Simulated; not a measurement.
# GeHO (quartet): wave-function methods side by side at distance Ge1–O2 = 5.004 Å, cc-pVTZ, part 2 of 2

Gaussian basis; cc-pVTZ, core rule «outside noble gas», up to 15 orbitals frozen.

## 11. CASSCF and MRCISD+Q, 11 electrons in 9 orbitals

in.yaml

```yaml
crystal:
  periodic: [false, false, false]
  atoms:
    - {symbol: Ge, position_ang: [0.000000, -0.569600, 1.416865]}
    - {symbol: O, position_ang: [0.000000, -0.235882, -3.575995]}
    - {symbol: H, position_ang: [0.000000, 0.805482, 2.159129]}
basis:
  gaussian: {orbitals: cc-pVTZ}
magnetization: {spin_polarized: false, initial_magnetization: 3}
correlation: {method: fic_mrcisd_q, electrons: outside_noble_gas, active_space: {window: {electrons: 11, orbitals: 9}, shells: [{species: Ge, l: s, shell: 4}, {species: Ge, l: p, shell: 4}, {species: H, l: s, shell: 1}, {species: O, l: s, shell: 2}, {species: O, l: p, shell: 2}]}}
```

Run with:

```console
$ dft run in.yaml --threads 2 --pin off --events-out ev --progress --plain --max-ram 16896MiB --backend cuda --devices 0, --max-vram 18GiB
```

The log of the run, cut to the lines that bear on the results:

```text
Functional definition: HF
  name "HF"
  cite "Fock, Z. Phys. 61, 126 (1930) doi:10.1007/BF01340294"
  parent pbe
[...]
896 factors; integrals over basis functions are off by at most 2.1e-7 eV
[...]
mean field -58524.49894508 eV, -2150.7356669017 hartree, gradient 4.0e-6 eV, S^2 3.750000; 21 other end points of the search recorded, 0 dependent functions left out
reference -58524.49894508 eV, -2150.7356669017 hartree; 22, 19 occupied and 65, 68 virtual orbitals, 896 factors
state -58525.36675835 eV, -2150.7675584511 hartree
contracted CI cycle   1: correlation 0.00000000 eV, 0.0000000000 hartree, residual 2.91e1 eV
contracted CI cycle   2: correlation -5.88869941 eV, -0.2164057119 hartree, residual 3.61e0 eV
contracted CI cycle   3: correlation -6.02668425 eV, -0.2214765613 hartree, residual 7.86e-1 eV
contracted CI cycle   4: correlation -6.03374275 eV, -0.2217359562 hartree, residual 2.11e-1 eV
contracted CI cycle   5: correlation -6.03417865 eV, -0.2217519754 hartree, residual 5.57e-2 eV
contracted CI cycle   6: correlation -6.03421075 eV, -0.2217531549 hartree, residual 1.32e-2 eV
contracted CI cycle   7: correlation -6.03421257 eV, -0.2217532219 hartree, residual 3.34e-3 eV
contracted CI cycle   8: correlation -6.03421268 eV, -0.2217532260 hartree, residual 8.12e-4 eV
contracted CI cycle   9: correlation -6.03421269 eV, -0.2217532262 hartree, residual 2.40e-4 eV
state -58525.36675835 eV, -2150.7675584511 hartree; corrected -58531.83625004 eV, -2151.0053078853 hartree
Total energy: -58531.83625004 eV, -2151.0053078853 hartree
Checks for a lower state left out: starts, orbital_swaps
```

Wall time 6.5 s (1 × H100 (card shared with other runs) with 2 threads of AMD EPYC 7R13, shared host); peak host memory 0.87 GiB.

From the report: 2,212 determinants; active occupations 2.00, 2.00, 1.98, 1.94, 1.00, 1.00, 1.00, 0.05, 0.03.

## 12. CASSCF and NEVPT2, 11 electrons in 9 orbitals

in.yaml

```yaml
crystal:
  periodic: [false, false, false]
  atoms:
    - {symbol: Ge, position_ang: [0.000000, -0.569600, 1.416865]}
    - {symbol: O, position_ang: [0.000000, -0.235882, -3.575995]}
    - {symbol: H, position_ang: [0.000000, 0.805482, 2.159129]}
basis:
  gaussian: {orbitals: cc-pVTZ}
magnetization: {spin_polarized: false, initial_magnetization: 3}
correlation: {method: sc_nevpt2, electrons: outside_noble_gas, active_space: {window: {electrons: 11, orbitals: 9}, shells: [{species: Ge, l: s, shell: 4}, {species: Ge, l: p, shell: 4}, {species: H, l: s, shell: 1}, {species: O, l: s, shell: 2}, {species: O, l: p, shell: 2}]}}
```

Run with:

```console
$ dft run in.yaml --threads 1 --pin off --events-out ev --progress --plain --max-ram 5632MiB --backend cpu
```

The log of the run, cut to the lines that bear on the results:

```text
Functional definition: HF
  name "HF"
  cite "Fock, Z. Phys. 61, 126 (1930) doi:10.1007/BF01340294"
  parent pbe
[...]
896 factors; integrals over basis functions are off by at most 2.1e-7 eV
[...]
mean field -58524.49894508 eV, -2150.7356669017 hartree, gradient 4.0e-6 eV, S^2 3.750000; 20 other end points of the search recorded, 0 dependent functions left out
reference -58524.49894508 eV, -2150.7356669017 hartree; 22, 19 occupied and 65, 68 virtual orbitals, 896 factors
state -58525.36675835 eV, -2150.7675584511 hartree
state -58525.36675835 eV, -2150.7675584511 hartree; corrected -58530.55621145 eV, -2150.9582673350 hartree
Total energy: -58530.55621145 eV, -2150.9582673350 hartree
Checks for a lower state left out: starts, orbital_swaps
```

It took 23 s on 1 thread of AMD EPYC 7R13, shared host; peak memory 0.26 GiB.

From the report: 2,212 determinants; active occupations 2.00, 2.00, 1.98, 1.94, 1.00, 1.00, 1.00, 0.05, 0.03.

## 13. How many determinants matter

Natural occupations of the CASSCF valence state about the gap (report; correlated orbitals 2 to 9): 2.000, 1.979, 1.939, 1.000, 1.000, 1.000, 0.054, 0.028. The count of effectively unpaired electrons, Σ n²(2 − n)², is 3.03; a single determinant of this spin has 3.

## 14. Misses and costs

The yardstick is UCCSDT(Q), where the cluster series has nearly closed. Rows without a time come out of other runs: HF, MP2 and CCSD of CCSD(T), CCSDT of CCSDT(Q), CASSCF and MRCISD of the multireference runs.

Differences are taken before rounding.

```tsv
method	energy from the lowest RHF (meV)	from UCCSDT(Q) (meV)	time
RHF	0.0	+7402.5	
UHF	-275.5	+7127.0	
RMP2	-6239.5	+1163.0	
UMP2	-6223.4	+1179.2	
CISD	-6736.1	+666.4	37 s
RCCSD	-7217.0	+185.6	
UCCSD	-7228.6	+174.0	
RCCSD(T)	-7369.1	+33.5	88 s
UCCSD(T)	-7375.4	+27.2	1.7 min
BCCD(T)	-7368.8	+33.7	85 s
RCCSDT	-7393.0	+9.5	
UCCSDT	-7399.5	+3.0	
RCCSDT(Q)	-7396.1	+6.5	36 s (GPU)
UCCSDT(Q)	-7402.5	0	32 s (GPU)
CASSCF pair	-426.4	+6976.2	
NEVPT2 pair	-6328.5	+1074.1	5 s (GPU)
MRCISD pair	-6815.1	+587.4	
MRCISD+Q pair	-7331.9	+70.7	5.5 s (GPU)
CASSCF valence	-867.8	+6534.7	
NEVPT2 valence	-6057.3	+1345.3	23 s
MRCISD valence	-6902.0	+500.5	
MRCISD+Q valence	-7337.3	+65.2	6.5 s (GPU)
```

Some runs used a GPU and others CPU threads alone; cost is compared among the CPU runs only.

Among the levels timed on like hardware, those that no quicker one beats, quickest first: NEVPT2 valence (23 s, +1345.3 meV); CISD (37 s, +666.4 meV); BCCD(T) (85 s, +33.7 meV); RCCSD(T) (88 s, +33.5 meV); UCCSD(T) (1.7 min, +27.2 meV).

## 15. Results

The summary covers parts 1 to 2.

| quantity | value |
| --- | --- |
| UCCSDT(Q) below the RHF energy | -7.4025 eV |
| RMP2 from UCCSDT(Q) | +1163.0 meV |
| UMP2 from UCCSDT(Q) | +1179.2 meV |
| RCCSD from UCCSDT(Q) | +185.6 meV |
| RCCSD(T) from UCCSDT(Q) | +33.5 meV |
| UCCSD(T) from UCCSDT(Q) | +27.2 meV |
| RCCSDT(Q) from UCCSDT(Q) | +6.5 meV |
| NEVPT2 pair from UCCSDT(Q) | +1074.1 meV |
| MRCISD+Q pair from UCCSDT(Q) | +70.7 meV |
| NEVPT2 valence from UCCSDT(Q) | +1345.3 meV |
| levels within 1 kcal/mol (43 meV) | RCCSD(T), UCCSD(T), BCCD(T), RCCSDT, UCCSDT, RCCSDT(Q) |
| T1 diagnostic | 0.017 |
| effectively unpaired electrons | 3.03 |

**Reading.** RCCSD(T) misses by +33.5 meV, 0.5 % of the correlation energy. One determinant dominates. Of the multireference levels listed MRCISD+Q valence comes nearest in total energy (+65.2 meV), which doesn't show that its space is the better one. These misses are within one basis, not against nature; the frozen cores of restricted and unrestricted runs differ, which can shift their rows.

For cost: UCCSD(T) gets within 27.2 meV in 1.7 min; the quickest level in the cost chart, NEVPT2 valence, takes 23 s and misses by 1345.3 meV.
